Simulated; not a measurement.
# KSrCO3F: a relaxation

The task: find the equilibrium cell of KSrCO3F.

Method: DFT PBE, scalar-relativistic, plane waves, PAW.

**1. Starting point**

The structure is hexagonal, space group P-6m2 (No. 187). The conventional cell has a = 5.314 Å, b = 5.314 Å, c = 4.766 Å, α = 90.00°, β = 90.00°, γ = 120.00°. K (site symmetry -6m2) is surrounded by 6 O at 2.97 Å and 3 F at 3.07 Å. Around Sr (site symmetry -6m2) lie 2 F at 2.38 Å and 6 O at 2.67 Å. Around C (site symmetry -6m2) lie 3 O at 1.30 Å. O (site symmetry mm2) is surrounded by 1 C at 1.30 Å. F (site symmetry -6m2) has 2 Sr at 2.38 Å and 3 K at 3.07 Å as nearest neighbours.

Structure file:

```
K Sr C O F
1.0
     5.31426    0.00000    0.00000
    -2.65713    4.60229    0.00000
     0.00000    0.00000    4.76639
K Sr C O F
1 1 1 3 1
Direct
  0.66667 0.33333 0.00000
  0.33333 0.66667 0.50000
  0.00000 0.00000 0.50000
  0.85839 0.71678 0.50000
  0.85839 0.14161 0.50000
  0.28322 0.14161 0.50000
  0.33333 0.66667 0.00000
```

The structure comes from the Materials Project (structure only).

**2. Probe: one point at the start**

input.yaml reads:

```yaml
crystal:
  lattice:
    - [5.3142634575, 0.0, 0.0]
    - [-2.6571317288, 4.6022871566, 0.0]
    - [0.0, 0.0, 4.766392]
  atoms:
    - { symbol: K, position: [0.66666667, 0.33333333, 0.0] }
    - { symbol: Sr, position: [0.33333333, 0.66666667, 0.5] }
    - { symbol: C, position: [0.0, 0.0, 0.5] }
    - { symbol: O, position: [0.85839067, 0.71678133, 0.5] }
    - { symbol: O, position: [0.85839067, 0.14160933, 0.5] }
    - { symbol: O, position: [0.28321867, 0.14160933, 0.5] }
    - { symbol: F, position: [0.33333333, 0.66666667, 0.0] }
basis:
  ecutwfc: 420
kpoints:
  mp_grid: { grid: [6, 6, 4] }
hamiltonian:
  xc: pbe
scf:
  occupations: { method: gaussian, width: 0.1 }
output:
  forces: true
  stress: true
  eigenvalues: true
```

Started as:

```bash
$ dft run input.yaml --threads 4 --pin off --max-ram 9216MiB --backend cpu --events-out ev --progress --plain --runs-dir out
```

Standard output:

```text
[... 43 lines left out ...]
SCF 1 converged in 8 iterations: F = -7850.451054 eV  dr2 = 2.19e-9
SCF converged after 8 iterations
Free energy (F): -7850.451054 eV
Harris-Foulkes:  -7850.451054 eV  (|F-HF|=1.36e-9)
Internal energy: -7850.451054 eV  (E = F + TS)
E sigma→0 (E₀):  -7850.451054 eV
Fermi energy:    5.721359 eV
--- Per-component energies (eV) ---
  E_band       = -338.421249
  E_kinetic    = 1324.764837
  E_local      = -3472.212417  (includes V_loc(G=0)·N_el)
  E_nonlocal   = 459.154323
  E_hartree    = 1186.168192
  E_xc         = -658.998371
  E_vxc        = -772.644907  (∫ρ·V_xc dr)
  E_paw        = -4250.795911  (= ΣΔE_a)
  E_vpaw       = -249.829450  (= ΣTr[D̂ρ^β])
  E_aug_tail   = 0.009456  (compensation charges beyond the density's cutoff)
  E_ewald      = -2438.541165
  E_smearing   = -0.000000  (= −TS)
  E_closure    = -0.000000  (closes the sum)
  Σ components = -7850.451054   (vs F -7850.451054, Δ=0.00e0)
--- Forces (eV/Å), atoms counted from 1 ---
  atom   1  K      0.00000000    -0.00000000     0.00000000
  atom   2  Sr     0.00000000     0.00000000    -0.00000000
  atom   3  C     -0.00000000     0.00000000    -0.00000000
  atom   4  O     -0.00000000     0.28459449    -0.00000000
  atom   5  O      0.24646605    -0.14229724     0.00000000
  atom   6  O     -0.24646605    -0.14229724    -0.00000000
  atom   7  F      0.00000000    -0.00000000     0.00000000
  max |Σ_I F_I| component: 8.15e-17 eV/Å
--- Stress (GPa, compression-positive) ---
       -0.572071       0.000000       0.000000
        0.000000      -0.572071      -0.000000
        0.000000      -0.000000      -0.093190
  P = ⅓ Tr σ = -0.4124 GPa (-4.124 kbar)
--- Band table (eV; the first three rows and the last of 21) ---
  k-point 0: bands = ["-28.5975", "-24.8023", "-17.7128", "-17.5069", "-14.5956", "-14.5956", "-10.8501", "-10.7311", "-10.7311", "-8.3095", "-8.3095", "-8.2419", "-3.9727", "-1.6705", "-1.6705", "-1.5923", "1.0243", "1.0243", "1.3533", "2.3260", "2.3260", "2.3452", "2.3452", "3.6578", "7.7800", "9.3958", "10.4775", "10.4775", "11.6059", "11.6059"]
  k-point 1: bands = ["-28.5925", "-24.8014", "-17.7143", "-17.6039", "-14.5936", "-14.5936", "-10.7247", "-10.7247", "-10.5677", "-8.3164", "-8.3164", "-8.2765", "-3.8882", "-1.6875", "-1.6875", "-1.6817", "0.7601", "0.9582", "0.9582", "2.3395", "2.3395", "2.3403", "2.3403", "3.6591", "8.3799", "9.2690", "10.5637", "10.5637", "11.5593", "11.5593"]
  k-point 2: bands = ["-28.5876", "-24.8005", "-17.7155", "-17.6964", "-14.5914", "-14.5914", "-10.7183", "-10.7183", "-10.2751", "-8.3233", "-8.3233", "-8.3112", "-3.8018", "-1.7708", "-1.7039", "-1.7039", "0.2005", "0.8936", "0.8936", "2.3366", "2.3366", "2.3535", "2.3535", "3.6607", "8.8095", "9.7342", "10.7159", "10.7159", "11.1359", "11.3797"]
  k-point 20: bands = ["-28.5842", "-24.7994", "-17.7432", "-17.7005", "-14.7745", "-14.5754", "-10.5647", "-10.4827", "-10.2708", "-8.3417", "-8.3121", "-8.2567", "-3.2411", "-2.2189", "-1.7292", "-1.5897", "0.1879", "0.7447", "0.9824", "1.3960", "1.9823", "2.1624", "2.3500", "3.0670", "9.5338", "10.8789", "11.0273", "11.5554", "11.7988", "12.0020"]
```

It took 1.7 s on 4 threads of Arm Neoverse V2, shared host; peak memory 0.4 GiB.

From the probe: pressure -0.4 GPa, largest force 0.28 eV/Å, gap on this mesh 4.12 eV. By this gap the next run takes a mesh of 6×6×6 and a smearing of 0.02 eV.

**3. Relaxing cell and atoms**

input.yaml, as its differences from that of step 2:

```diff
@@ -16,3 +16,3 @@
 kpoints:
-  mp_grid: { grid: [6, 6, 4] }
+  mp_grid: { grid: [6, 6, 6] }
 hamiltonian:
@@ -20,3 +20,3 @@
 scf:
-  occupations: { method: gaussian, width: 0.1 }
+  occupations: { method: gaussian, width: 0.02 }
 output:
@@ -25 +25,6 @@
   eigenvalues: true
+relax:
+  adjacent_minimum: "off"
+  f_tol: 0.005
+  max_steps: 80
+  cell: { stress_tol: 0.05 }
```

Started as:

```bash
$ dft run input.yaml --threads 4 --pin off --max-ram 9216MiB --backend cpu --events-out ev --progress --plain --runs-dir out
```

Standard output:

```text
Warning: RAYON_NUM_THREADS=4 ignored (pool sized by the plan → 4); use --threads N
Engine: dft, aarch64-unknown-linux-gnu
Pseudopotentials: kind: paw
Pseudopotential: K, paw, valence charge 9, recommended cutoff 420 eV (normal), K.paw
Pseudopotential: Sr, paw, valence charge 10, recommended cutoff 420 eV (normal), Sr.paw
Pseudopotential: C, paw, valence charge 4, recommended cutoff 420 eV (normal), C.paw
Pseudopotential: O, paw, valence charge 6, recommended cutoff 420 eV (normal), O.paw
Pseudopotential: F, paw, valence charge 7, recommended cutoff 420 eV (normal), F.paw
Functional definition: PBE
  parameter kappa = 0.804
  parameter beta = 0.06672455060314922
  exchange = pbe_x(kappa = kappa, mu = beta*pi^2/3)
  correlation = pbe_c(beta = beta)
Crystal: 7 atoms, lattice volume = 116.575 Å³
Basis set: ecut = 420 eV, 2265 PW (Γ), exchange–correlation on 72×72×64 points (8 copies of the dense FFT grid, shifted against one another)
Bands: 31, of which v1, the nominal top of the filled ones, is band 24 counted from 1 (23 counted from 0)
Symmetry: 12 space group operations
Space group: P-6m2 (ITA 187), of the structure as read, at distance tolerance 4.9e-5 Å
k-points: 28 of 216 (time reversal used)
Non-local potential: K, projectors of the file, l = 0: 3, l = 1: 2, l = 2: 2
Non-local potential: Sr, projectors of the file, l = 0: 3, l = 1: 2, l = 2: 2
Non-local potential: C, projectors of the file, l = 0: 2, l = 1: 2, l = 2: 1
Non-local potential: O, projectors of the file, l = 0: 2, l = 1: 2, l = 2: 1
Non-local potential: F, projectors of the file, l = 0: 2, l = 1: 2, l = 2: 1
PAW form: soft (Blöchl's): semilocal exchange-correlation on the pseudo side does not see the compensation charge
PAW one-centre angular grid: K, 110 points (default); XC on 64 Gauss nodes
PAW one-centre angular grid: Sr, 110 points (default); XC on 64 Gauss nodes
PAW one-centre angular grid: C, 110 points (default); XC on 64 Gauss nodes
PAW one-centre angular grid: O, 110 points (default); XC on 64 Gauss nodes
PAW one-centre angular grid: F, 110 points (default); XC on 64 Gauss nodes
Initial density: superposition of atomic densities (neutral atoms: chi_scale 0, normalization atom), corrected by the library's trained network
Initial wavefunctions: pseudopotential atomic-orbital guess
Functional: x = pbe(κ = 0.804, μ = 0.2195149727645171), c = pbe(β = 0.06672455060314922)
SCF iter   1: F=—  HF=-7850.447356 eV  |F-HF|=—  |Δ(HF+E_count)|=         —  Δρ=1.52e-3  dr2=2.78e-3  ethr=1.77e-3  ⟨swp⟩=8.5  Hψ=5016  notcnv=0
preconditioner: auto → Resta (q_TF=auto, 2.353 Å⁻¹)  ε∞=3.0  [insulator: Δε(μ)=4.126 eV  Ē_g=16.148 eV  σ=0.020 eV  W_gap=1.00  n_scr=20 (ndim 8)  ℏωp=22.8 eV  f_vac=0.133  D(μ)=0.00/eV (n_scr^D=0)  ε∞_Penn≈3.0]
SCF iter   2: F=—  HF=-7850.449767 eV  |F-HF|=—  |Δ(HF+E_count)|=   2.41e-3  Δρ=9.29e-4  dr2=9.77e-4  ethr=5.79e-6  ⟨swp⟩=2.6  Hψ=1967  notcnv=0  defer=52
SCF iter   3: F=—  HF=-7850.450424 eV  |F-HF|=—  |Δ(HF+E_count)|=   6.57e-4  Δρ=4.10e-4  dr2=3.62e-4  ethr=2.03e-6  ⟨swp⟩=2.0  Hψ=1248  notcnv=0  defer=52
SCF iter   4: F=—  HF=-7850.450832 eV  |F-HF|=—  |Δ(HF+E_count)|=   4.08e-4  Δρ=2.10e-4  dr2=4.10e-5  ethr=7.55e-7  ⟨swp⟩=2.0  Hψ=1286  notcnv=0  defer=52
SCF iter   5: F=—  HF=-7850.451247 eV  |F-HF|=—  |Δ(HF+E_count)|=   4.15e-4  Δρ=1.13e-4  dr2=1.04e-5  ethr=8.53e-8  ⟨swp⟩=2.0  Hψ=1380  notcnv=0  defer=52
SCF iter   6: F=—  HF=-7850.451251 eV  |F-HF|=—  |Δ(HF+E_count)|=   4.32e-6  Δρ=4.00e-5  dr2=1.00e-6  ethr=2.16e-8  ⟨swp⟩=2.0  Hψ=1400  notcnv=0  defer=52
SCF iter   7: F=-7850.451251 eV  HF=-7850.451251 eV  |F-HF|=3.30e-8  |Δ(HF+E_count)|=   2.18e-8  Δρ=6.11e-6  dr2=4.46e-8  ethr=2.08e-10  ⟨swp⟩=9.8  Hψ=4866  notcnv=0
SCF 1 converged in 7 iterations: F = -7850.451251 eV  dr2 = 4.46e-8
relax step   1: F+E_penalty+E_count = -7850.45125132 eV  Δ(F+E_penalty+E_count) = +0.000e0 eV  max|allowed force component| = 2.848e-1 eV/Å  Δτ_max = 0.0000 Å  P = -0.411 GPa  Ω = 116.575 Å³  (7 SCF iters, dr2 threshold 1.00e-7 eV, accepted)
Crystal: 7 atoms, lattice volume = 117.033 Å³
Initial density: handed on by an earlier stage of this run
Initial wavefunctions: those handed on with the density
iter 1 solved again at ethr=1.95e-6 eV; its pass at ethr=3.10e-3 eV (dr2=9.34e-4 eV) is discarded
SCF iter   1: F=—  HF=-7850.451790 eV  |F-HF|=—  |Δ(HF+E_count)|=         —  Δρ=1.36e-3  dr2=1.08e-3  ethr=1.95e-6  ⟨swp⟩=2.5  Hψ=4729  notcnv=0
preconditioner: auto → Resta (q_TF=auto, 2.352 Å⁻¹)  ε∞=3.0  [insulator: Δε(μ)=4.117 eV  Ē_g=16.154 eV  σ=0.020 eV  W_gap=1.00  n_scr=20 (ndim 8)  ℏωp=22.8 eV  f_vac=0.135  D(μ)=0.00/eV (n_scr^D=0)  ε∞_Penn≈3.0]
SCF iter   2: F=—  HF=-7850.451518 eV  |F-HF|=—  |Δ(HF+E_count)|=   2.73e-4  Δρ=5.44e-4  dr2=1.15e-4  ethr=1.95e-6  ⟨swp⟩=2.0  Hψ=1214  notcnv=0
SCF iter   3: F=—  HF=-7850.451914 eV  |F-HF|=—  |Δ(HF+E_count)|=   3.97e-4  Δρ=2.10e-4  dr2=1.93e-5  ethr=2.40e-7  ⟨swp⟩=2.0  Hψ=1408  notcnv=0
SCF iter   4: F=—  HF=-7850.451915 eV  |F-HF|=—  |Δ(HF+E_count)|=   5.48e-7  Δρ=6.98e-5  dr2=3.05e-6  ethr=4.02e-8  ⟨swp⟩=2.3  Hψ=1264  notcnv=0
SCF iter   5: F=-7850.451915 eV  HF=-7850.451915 eV  |F-HF|=6.19e-8  |Δ(HF+E_count)|=   5.01e-7  Δρ=1.74e-5  dr2=2.81e-7  ethr=1.46e-9  ⟨swp⟩=8.2  Hψ=4378  notcnv=0
SCF 2 converged in 5 iterations: F = -7850.451915 eV  dr2 = 2.81e-7
relax step   2: F+E_penalty+E_count = -7850.45191538 eV  Δ(F+E_penalty+E_count) = -6.641e-4 eV  max|allowed force component| = 6.823e-2 eV/Å  Δτ_max = 0.0067 Å  P = -0.255 GPa  Ω = 117.033 Å³  energy of the carried Pulay correction = -1.256e-3 eV  (5 SCF iters, dr2 threshold 7.00e-7 eV, accepted)
Crystal: 7 atoms, lattice volume = 116.619 Å³
iter 1 solved again at ethr=3.67e-7 eV; its pass at ethr=3.10e-3 eV (dr2=1.76e-4 eV) is discarded
SCF iter   1: F=—  HF=-7850.452974 eV  |F-HF|=—  |Δ(HF+E_count)|=         —  Δρ=3.48e-4  dr2=1.50e-4  ethr=3.67e-7  ⟨swp⟩=2.0  Hψ=4362  notcnv=0
preconditioner: auto → Resta (q_TF=auto, 2.353 Å⁻¹)  ε∞=3.0  [insulator: Δε(μ)=4.113 eV  Ē_g=16.163 eV  σ=0.020 eV  W_gap=1.00  n_scr=20 (ndim 8)  ℏωp=22.8 eV  f_vac=0.133  D(μ)=0.00/eV (n_scr^D=0)  ε∞_Penn≈3.0]
SCF iter   2: F=—  HF=-7850.453336 eV  |F-HF|=—  |Δ(HF+E_count)|=   3.61e-4  Δρ=1.78e-4  dr2=3.59e-5  ethr=3.13e-7  ⟨swp⟩=2.0  Hψ=1197  notcnv=0
SCF iter   3: F=—  HF=-7850.453325 eV  |F-HF|=—  |Δ(HF+E_count)|=   1.01e-5  Δρ=7.32e-5  dr2=1.11e-5  ethr=7.48e-8  ⟨swp⟩=2.9  Hψ=1501  notcnv=0
SCF iter   4: F=—  HF=-7850.453322 eV  |F-HF|=—  |Δ(HF+E_count)|=   3.44e-6  Δρ=2.19e-5  dr2=7.70e-7  ethr=2.32e-8  ⟨swp⟩=2.7  Hψ=1560  notcnv=0
SCF iter   5: F=-7850.453322 eV  HF=-7850.453322 eV  |F-HF|=1.48e-7  |Δ(HF+E_count)|=   8.37e-8  Δρ=1.87e-5  dr2=2.72e-7  ethr=6.06e-10  ⟨swp⟩=7.2  Hψ=4145  notcnv=0
SCF 3 converged in 5 iterations: F = -7850.453322 eV  dr2 = 2.72e-7
relax step   3: F+E_penalty+E_count = -7850.45332198 eV  Δ(F+E_penalty+E_count) = -1.407e-3 eV  max|allowed force component| = 6.682e-4 eV/Å  Δτ_max = 0.0004 Å  P = +0.025 GPa  Ω = 116.619 Å³  energy of the carried Pulay correction = -1.208e-4 eV  (5 SCF iters, dr2 threshold 2.91e-7 eV, accepted)
Crystal: 7 atoms, lattice volume = 116.676 Å³
iter 1 solved again at ethr=8.12e-9 eV; its pass at ethr=3.10e-3 eV (dr2=3.90e-6 eV) is discarded
SCF iter   1: F=—  HF=-7850.452773 eV  |F-HF|=—  |Δ(HF+E_count)|=         —  Δρ=4.34e-5  dr2=2.09e-6  ethr=8.12e-9  ⟨swp⟩=3.0  Hψ=4610  notcnv=0
preconditioner: auto → Resta (q_TF=auto, 2.353 Å⁻¹)  ε∞=3.0  [insulator: Δε(μ)=4.103 eV  Ē_g=16.161 eV  σ=0.020 eV  W_gap=1.00  n_scr=20 (ndim 8)  ℏωp=22.8 eV  f_vac=0.134  D(μ)=0.00/eV (n_scr^D=0)  ε∞_Penn≈3.0]
SCF iter   2: F=—  HF=-7850.453176 eV  |F-HF|=—  |Δ(HF+E_count)|=   4.03e-4  Δρ=2.05e-5  dr2=6.98e-7  ethr=4.36e-9  ⟨swp⟩=2.5  Hψ=1538  notcnv=0
SCF iter   3: F=—  HF=-7850.453176 eV  |F-HF|=—  |Δ(HF+E_count)|=   1.43e-7  Δρ=1.41e-5  dr2=2.07e-7  ethr=1.45e-9  ⟨swp⟩=2.4  Hψ=1367  notcnv=0
SCF iter   4: F=—  HF=-7850.453176 eV  |F-HF|=—  |Δ(HF+E_count)|=   4.62e-8  Δρ=3.85e-6  dr2=1.74e-8  ethr=4.31e-10  ⟨swp⟩=2.0  Hψ=1330  notcnv=0
SCF iter   5: F=-7850.453176 eV  HF=-7850.453176 eV  |F-HF|=5.78e-10  |Δ(HF+E_count)|=  5.28e-11  Δρ=2.06e-6  dr2=4.60e-9  ethr=1.63e-11  ⟨swp⟩=5.1  Hψ=3294  notcnv=0
SCF 4 converged in 5 iterations: F = -7850.453176 eV  dr2 = 4.60e-9
relax step   4: F+E_penalty+E_count = -7850.45317615 eV  Δ(F+E_penalty+E_count) = +1.458e-4 eV  max|allowed force component| = 1.671e-3 eV/Å  Δτ_max = 0.0000 Å  P = -0.001 GPa  Ω = 116.676 Å³  energy of the carried Pulay correction = -2.772e-4 eV  (5 SCF iters, dr2 threshold 7.82e-9 eV, accepted)
Initial wavefunctions: pseudopotential atomic-orbital guess (no wavefunctions were taken with the density)
iter 1 solved again at ethr=9.80e-7 eV; its pass at ethr=3.10e-3 eV (dr2=4.70e-4 eV) is discarded
SCF iter   1: F=—  HF=-7850.453056 eV  |F-HF|=—  |Δ(HF+E_count)|=         —  Δρ=2.37e-5  dr2=1.43e-7  ethr=9.80e-7  ⟨swp⟩=4.0  Hψ=7411  notcnv=0
eigensolver tolerance schedule: the retry pair's looser diagonalisation over-reported the residual by 3297.57 of it (diagonalisation noise at an unbounded share of the residual, at the tolerance the schedule requests for it); recorded, not acted on — ethr = c·dr2/N_el stays at c = 1.0e-1
preconditioner: auto → Resta (q_TF=auto, 2.353 Å⁻¹)  ε∞=3.0  [insulator: Δε(μ)=4.104 eV  Ē_g=16.161 eV  σ=0.020 eV  W_gap=1.00  n_scr=20 (ndim 8)  ℏωp=22.8 eV  f_vac=0.134  D(μ)=0.00/eV (n_scr^D=0)  ε∞_Penn≈3.0]
SCF iter   2: F=—  HF=-7850.453458 eV  |F-HF|=—  |Δ(HF+E_count)|=   4.02e-4  Δρ=1.50e-5  dr2=8.53e-8  ethr=2.97e-10  ⟨swp⟩=4.1  Hψ=2360  notcnv=0
SCF iter   3: F=—  HF=-7850.453459 eV  |F-HF|=—  |Δ(HF+E_count)|=   4.71e-7  Δρ=8.15e-6  dr2=1.24e-8  ethr=1.78e-10  ⟨swp⟩=2.0  Hψ=1316  notcnv=0
SCF iter   4: F=—  HF=-7850.453459 eV  |F-HF|=—  |Δ(HF+E_count)|=   4.73e-7  Δρ=1.43e-6  dr2=9.48e-10  ethr=2.58e-11  ⟨swp⟩=2.1  Hψ=1451  notcnv=0
SCF iter   5: F=—  HF=-7850.453459 eV  |F-HF|=—  |Δ(HF+E_count)|=   9.39e-9  Δρ=5.03e-7  dr2=1.93e-10  ethr=1.97e-12  ⟨swp⟩=2.0  Hψ=1406  notcnv=0
SCF iter   6: F=-7850.453459 eV  HF=-7850.453459 eV  |F-HF|=3.64e-12  |Δ(HF+E_count)|=  5.73e-11  Δρ=2.32e-7  dr2=4.45e-11  ethr=1.00e-12  ⟨swp⟩=5.1  Hψ=3230  notcnv=0
SCF 5 converged in 6 iterations: F = -7850.453459 eV  dr2 = 4.45e-11
relax step   5: F+E_penalty+E_count = -7850.45345903 eV  Δ(F+E_penalty+E_count) = -2.829e-4 eV  max|allowed force component| = 1.737e-3 eV/Å  Δτ_max = 0.0000 Å  P = +0.003 GPa  Ω = 116.676 Å³  stress off target by 3.22e-2 GPa  SCF on the basis re-selected at this cell (its energy is not comparable with the rows above)  (6 SCF iters)
basis re-selected at this cell: Δ(F+E_penalty+E_count) = -2.829e-4 eV, ΔP = +0.004 GPa vs the last step (what re-selecting the basis moved, of the pressure what is left beyond the Pulay correction that the steps carried, after the strain that the cell walked since its last selection, with what the two solves' SCF thresholds leave and, on support functions, any second-order correction that the steps lacked; it is no measure of the basis error at this ecutwfc). This SCF's stress stands 3.22e-2 GPa from its target on what of the cell is left free (relax.cell.stress_tol is 5.00e-2 GPa) and its largest allowed force component is 1.74e-3 eV/Å (relax.f_tol is 5.00e-3 eV/Å): within both
SCF converged after 6 iterations
Free energy (F): -7850.453459 eV
Harris-Foulkes:  -7850.453459 eV  (|F-HF|=3.64e-12)
Internal energy: -7850.453459 eV  (E = F + TS)
E sigma→0 (E₀):  -7850.453459 eV
Fermi energy:    5.724877 eV
--- Per-component energies (eV) ---
  E_band       = -339.154699
  E_kinetic    = 1325.316807
  E_local      = -3478.326027  (includes V_loc(G=0)·N_el)
  E_nonlocal   = 459.290009
  E_hartree    = 1188.641934
  E_xc         = -659.076932
  E_vxc        = -772.747032  (∫ρ·V_xc dr)
  E_paw        = -4250.924890  (= ΣΔE_a)
  E_vpaw       = -249.981764  (= ΣTr[D̂ρ^β])
  E_aug_tail   = 0.009458  (compensation charges beyond the density's cutoff)
  E_ewald      = -2435.383819
  E_smearing   = -0.000000  (= −TS)
  E_closure    = -0.000000  (closes the sum)
  Σ components = -7850.453459   (vs F -7850.453459, Δ=0.00e0)
--- Forces (eV/Å), atoms counted from 1 ---
  atom   1  K      0.00000000     0.00000000    -0.00000000
  atom   2  Sr     0.00000000    -0.00000000     0.00000000
  atom   3  C      0.00000000    -0.00000000     0.00000000
  atom   4  O     -0.00000000     0.00173719    -0.00000000
  atom   5  O      0.00150445    -0.00086859     0.00000000
  atom   6  O     -0.00150445    -0.00086859    -0.00000000
  atom   7  F     -0.00000000     0.00000000    -0.00000000
  max |Σ_I F_I| component: 6.22e-17 eV/Å
--- Stress (GPa, compression-positive) ---
       -0.011338       0.000000       0.000000
        0.000000      -0.011338      -0.000000
        0.000000      -0.000000       0.032218
  P = ⅓ Tr σ = 0.0032 GPa (0.032 kbar)
--- Band table (eV; the first three rows and the last of 28) ---
  k-point 0: bands = ["-28.6123", "-24.8172", "-17.7705", "-17.5308", "-14.6255", "-14.6255", "-10.8681", "-10.7431", "-10.7431", "-8.3243", "-8.3243", "-8.2559", "-3.9512", "-1.6898", "-1.6898", "-1.6277", "1.0030", "1.0030", "1.3421", "2.3253", "2.3253", "2.3313", "2.3313", "3.6702", "7.7766", "9.4589", "10.4714", "10.4714", "11.5904", "11.5904", "11.8227"]
  k-point 1: bands = ["-28.6098", "-24.8167", "-17.7712", "-17.5811", "-14.6244", "-14.6244", "-10.7398", "-10.7398", "-10.7249", "-8.3277", "-8.3277", "-8.2733", "-3.9091", "-1.6985", "-1.6985", "-1.6725", "0.9692", "0.9692", "1.0360", "2.3288", "2.3288", "2.3318", "2.3318", "3.6708", "8.0682", "9.3781", "10.5080", "10.5080", "11.5891", "11.5891", "11.9060"]
  k-point 2: bands = ["-28.6047", "-24.8158", "-17.7725", "-17.6780", "-14.6223", "-14.6223", "-10.7333", "-10.7333", "-10.4314", "-8.3345", "-8.3345", "-8.3082", "-3.8239", "-1.7614", "-1.7155", "-1.7155", "0.4532", "0.9028", "0.9028", "2.3249", "2.3249", "2.3442", "2.3442", "3.6723", "8.6722", "9.3737", "10.6216", "10.6216", "11.4665", "11.4665", "11.6724"]
  k-point 27: bands = ["-28.5988", "-24.8142", "-17.8002", "-17.7288", "-14.7973", "-14.6055", "-10.5819", "-10.5020", "-10.2760", "-8.3560", "-8.3268", "-8.2722", "-3.2331", "-2.2235", "-1.7658", "-1.6118", "0.1603", "0.7244", "0.9577", "1.3975", "1.9767", "2.1644", "2.3474", "3.0893", "9.5890", "10.8762", "11.0106", "11.5360", "11.8111", "11.9911", "12.3924"]
--- Relaxed structure (4 steps of the walk, 4 accepted, 1 SCFs on fresh bases) ---
  F+E_penalty+E_count = -7850.45345903 eV   max|allowed force component| = 1.737e-3 eV/Å   (the final SCF, on the basis selected at the relaxed cell)
  cell:  # Å, volume = 116.6761 Å³
    - [5.322151158318333, 2.891051034044816e-11, -6.052677920395466e-20]
    - [-2.661075579184204, 4.609118105869998, 3.026338960226231e-20]
    - [-5.428679975891932e-20, 2.505533010579514e-34, 4.756383645803842]
  atoms:
    - { symbol: K, position: [0.6666666666666666, 0.3333333333333334, -8.57640678359941e-35] }
    - { symbol: Sr, position: [0.3333333333333333, 0.6666666666666666, 0.5] }
    - { symbol: C, position: [4.541667232453131e-18, 3.811415410386056e-17, 0.5] }
    - { symbol: O, position: [0.8590757033079606, 0.7181514066159211, 0.5] }
    - { symbol: O, position: [0.8590757033079608, 0.14092429669203943, 0.5] }
    - { symbol: O, position: [0.28184859338407886, 0.14092429669203946, 0.5] }
    - { symbol: F, position: [0.3333333333333333, 0.6666666666666666, -9.768876696716728e-35] }
```

Run time: 11 s. Hardware: 4 threads of Arm Neoverse V2, shared host; peak memory 0.46 GiB.

Relaxation path:

```csv
step,E - E(step 1) (eV/cell),largest force component (eV/Å),pressure (GPa),volume (Å³)
1,0.0000,0.2848,-0.41,116.58
2,-0.0007,0.0682,-0.25,117.03
3,-0.0021,0.0007,0.02,116.62
4,-0.0019,0.0017,0.00,116.68
5,-0.0022,0.0017,0.00,116.68
```

Step 1 is the start. Step 5 repeats the geometry before it on a plane-wave basis chosen anew for that cell, so its energy need not be comparable with the rows above.

|  | before | after | change |
| --- | --- | --- | --- |
| a (Å) | 5.314 | 5.322 | +0.1 % |
| b (Å) | 5.314 | 5.322 | +0.1 % |
| c (Å) | 4.766 | 4.756 | -0.2 % |
| volume (Å³/atom) | 16.65 | 16.67 | +0.1 % |
| shortest distance (Å) | 1.303 | 1.299 | -0.3 % |
| space group (0.01 Å) | P-6m2 | P-6m2 | same |

Forces and stress were held to the start's 12 operations: a distortion of lower symmetry was not tested.

(Continued in part 2 of 2.)
